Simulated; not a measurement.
# C₃H₁₂BNSi: one molecule under many settings, part 2 of 2

Gaussian basis; the settings change from run to run. The steps go on from the part before.

## Step 9: wB97M-V/6-31G*

Set apart from the defaults: unrestricted orbitals.

The input, in.yaml:

```yaml
crystal:
  periodic: [false, false, false]
  atoms:
    - {symbol: B, position_ang: [-0.163170, -1.691440, -0.760250]}
    - {symbol: N, position_ang: [0.437109, -0.640724, -0.064379]}
    - {symbol: Si, position_ang: [2.046657, -0.752051, 0.601535]}
    - {symbol: C, position_ang: [-0.241347, 0.653108, 0.165569]}
    - {symbol: C, position_ang: [-0.529213, 1.360574, -1.147090]}
    - {symbol: C, position_ang: [-1.491204, 0.474058, 1.009406]}
    - {symbol: H, position_ang: [0.447194, -2.710900, -0.909442]}
    - {symbol: H, position_ang: [-1.271659, -1.576506, -1.201694]}
    - {symbol: H, position_ang: [2.902646, 0.318932, 0.021049]}
    - {symbol: H, position_ang: [2.615226, -2.085372, 0.302955]}
    - {symbol: H, position_ang: [1.994775, -0.527775, 2.072458]}
    - {symbol: H, position_ang: [0.454620, 1.284436, 0.735633]}
    - {symbol: H, position_ang: [0.387800, 1.497787, -1.723780]}
    - {symbol: H, position_ang: [-1.228842, 0.777106, -1.749586]}
    - {symbol: H, position_ang: [-0.971663, 2.342563, -0.964240]}
    - {symbol: H, position_ang: [-1.948255, 1.442180, 1.226952]}
    - {symbol: H, position_ang: [-1.254075, -0.015589, 1.956155]}
    - {symbol: H, position_ang: [-2.224199, -0.138989, 0.480547]}
basis:
  gaussian: {orbitals: "6-31G*"}
magnetization: {spin_polarized: true, initial_magnetization: 0}
hamiltonian: {xc: {name: wB97M-V}}
output: {forces: true}
```

On the command line:

```console
dft run in.yaml --threads 4 --pin off --events-out ev --progress --plain --max-ram 11315MiB
```

Log, shortened:

```text
Functional definition: wB97M-V
  name "wB97M-V"
  cite "Mardirossian & Head-Gordon, J. Chem. Phys. 144, 214110 (2016) doi:10.1063/1.4952647"
  cite "Becke, J. Chem. Phys. 107, 8554 (1997) doi:10.1063/1.475007"
  cite "Vydrov & Van Voorhis, J. Chem. Phys. 133, 244103 (2010) doi:10.1063/1.3521275"
  # Of w^i u^j: cxij and so on, Table III.
[...]
  gx(w, u) = 1 - cx + cx01*u + cx10*w
  gss(w, u) = css00 + css04*u^4 + css10*w + css20*w^2 + css43*w^4*u^3
  gos(w, u) = cos00 + cos10*w + (cos20 + cos21*u)*w^2 + (cos60 + cos61*u)*w^6
[...]
      + integral(e_c_pw_mod_opposite_spin*gos(b97_w_opposite, b97_u_opposite)) + vv10(b, c)
1259 factors; integrals over basis functions are off by at most 8.5e-4 eV
368 factors; integrals over basis functions are off by at most 3.7e-6 eV
[...]
Atom 8 at     2.902646     0.318932     0.021049 Å, force    -0.016981    -0.048192     0.028789 eV/Å
Atom 9 at     2.615226    -2.085372     0.302955 Å, force    -0.013360     0.061211     0.019161 eV/Å
Atom 10 at     1.994775    -0.527775     2.072458 Å, force     0.020869    -0.013614    -0.052980 eV/Å
Atom 11 at     0.454620     1.284436     0.735633 Å, force     0.033945     0.062531     0.041068 eV/Å
Atom 12 at     0.387800     1.497787    -1.723780 Å, force     0.085608     0.009408    -0.056335 eV/Å
Atom 13 at    -1.228842     0.777106    -1.749586 Å, force    -0.063836    -0.043671    -0.058162 eV/Å
Atom 14 at    -0.971663     2.342563    -0.964240 Å, force    -0.041744     0.090637     0.010928 eV/Å
Atom 15 at    -1.948255     1.442180     1.226952 Å, force    -0.047092     0.085916     0.022430 eV/Å
Atom 16 at    -1.254075    -0.015589     1.956155 Å, force     0.021412    -0.049865     0.087034 eV/Å
Atom 17 at    -2.224199    -0.138989     0.480547 Å, force    -0.072450    -0.050844    -0.040104 eV/Å
Dipole moment:    -0.006613     0.302516     0.120687 e Å
```

Wall time 4.7 s (4 threads of AMD EPYC 9R45, shared host).

Largest force 0.355 eV/Å, dipole 1.56 D, ⟨S²⟩ 0.000.

## Step 10: BHLYP/6-31G

This run has coordinates scaled by 1.05, high accuracy.

The input, in.yaml:

```yaml
crystal:
  periodic: [false, false, false]
  atoms:
    - {symbol: B, position_ang: [-0.171329, -1.776012, -0.798263]}
    - {symbol: N, position_ang: [0.458965, -0.672760, -0.067598]}
    - {symbol: Si, position_ang: [2.148990, -0.789653, 0.631611]}
    - {symbol: C, position_ang: [-0.253414, 0.685764, 0.173848]}
    - {symbol: C, position_ang: [-0.555674, 1.428603, -1.204445]}
    - {symbol: C, position_ang: [-1.565765, 0.497760, 1.059877]}
    - {symbol: H, position_ang: [0.469554, -2.846445, -0.954914]}
    - {symbol: H, position_ang: [-1.335242, -1.655332, -1.261779]}
    - {symbol: H, position_ang: [3.047778, 0.334878, 0.022101]}
    - {symbol: H, position_ang: [2.745987, -2.189641, 0.318103]}
    - {symbol: H, position_ang: [2.094514, -0.554164, 2.176081]}
    - {symbol: H, position_ang: [0.477351, 1.348658, 0.772415]}
    - {symbol: H, position_ang: [0.407190, 1.572676, -1.809969]}
    - {symbol: H, position_ang: [-1.290284, 0.815961, -1.837065]}
    - {symbol: H, position_ang: [-1.020246, 2.459691, -1.012452]}
    - {symbol: H, position_ang: [-2.045668, 1.514289, 1.288300]}
    - {symbol: H, position_ang: [-1.316779, -0.016369, 2.053963]}
    - {symbol: H, position_ang: [-2.335409, -0.145938, 0.504574]}
basis:
  gaussian: {orbitals: 6-31G}
hamiltonian: {xc: {name: BHLYP}}
accuracy: high
```

Launched as before.

Log:

```text
Functional definition: BHLYP
  name "BHLYP"
  cite "Becke, J. Chem. Phys. 98, 1372 (1993) doi:10.1063/1.464304"
  cite "Becke, Phys. Rev. A 38, 3098 (1988) doi:10.1103/PhysRevA.38.3098"
  cite "Lee, Yang & Parr, Phys. Rev. B 37, 785 (1988) doi:10.1103/PhysRevB.37.785"
  parameter a = 0.5
  exchange = (1 - a)*b88_x + a*exact_x
  correlation = lyp_c
2313 factors; integrals over basis functions are off by at most 5.0e-9 eV
mean field evaluation 1: about -13339.1363 eV, gradient 4.3e1 eV
mean field evaluation 2: about -13337.9661 eV, gradient 4.9e1 eV
mean field evaluation 4: about -13343.4976 eV, gradient 1.9e0 eV
mean field evaluation 8: about -13344.1699 eV, gradient 1.4e-1 eV
mean field evaluation 16: about -13344.1702 eV, gradient 7.5e-5 eV
mean field -13344.17022609 eV, -490.3892108054 hartree, gradient 4.7e-8 eV, S^2 0.000000; 0 other end points of the search recorded, 0 dependent functions left out
reference -13344.17025936 eV, -490.3892120281 hartree; 28, 28 occupied and 54, 54 virtual orbitals, 2313 factors
Total energy: -13344.17025936 eV, -490.3892120281 hartree
```

Run time: 1.6 s. Hardware: 4 threads of AMD EPYC 9R45, shared host.

## Step 11: All runs side by side

| level | charge | multiplicity | geometry | functions | energy (eV) | time |
| --- | --- | --- | --- | --- | --- | --- |
| SVWN5/def2-TZVPP | 0 | 1 | relaxed | 365 | -13271.193 | 1.6 s |
| B97/def2-SVPD | 0 | 3 | shaken | 220 | -13337.165 | 9 s |
| PBEsol/aug-cc-pVDZ | 0 | 1 | shaken | 250 | -13300.683 | 2.2 s |
| wB97X/cc-pVDZ | 0 | 1 | relaxed | 148 | -13350.390 | 2 s |
| r2SCANh/6-31G* | 0 | 1 | relaxed | 118 | -13346.780 | 1.2 s |
| B2PLYP/ANO-RCC-VTZP | 0 | 1 | relaxed | 352 | -13364.916 | 32 s |
| revPBE0/x2c-TZVPPall | 0 | 1 | shaken | 365 | -13352.134 | 4.5 s |
| wB97M-V/6-31G* | 0 | 1 | relaxed | 118 | -13347.472 | 4.7 s |
| BHLYP/6-31G | 0 | 1 | scaled | 82 | -13344.170 | 1.6 s |

## Step 12: Summary of results

What follows sums up all 2 parts.

```
                                         quantity                      value
                                             runs                          9
                                         quickest      r2SCANh/6-31G*, 1.2 s
                                          slowest  B2PLYP/ANO-RCC-VTZP, 32 s
spread of total energies, same state and geometry                    93.7 eV
                  dipole, same state and geometry             1.56 to 1.70 D
```

In words: B2PLYP/ANO-RCC-VTZP took 27 times as long as r2SCANh/6-31G*. The jobs differ in tasks and options as well as level. Total energies at one charge and spin differ by 94 eV between levels, so only differences within one level mean anything. Some of these runs are scalar-relativistic and others not, which shifts the totals of all-electron atoms past neon by several eV an atom and more; core potentials, where a basis has them, take the core out of the total altogether. At the PBE0-D4/def2-TZVP geometry and in the same state, the sound runs without point charges leave forces up to 0.57 eV/Å (SVWN5/def2-TZVPP), against 72.2 eV/Å where the atoms were moved. At that geometry and state the dipole changes by 9 % between the lowest and highest value.
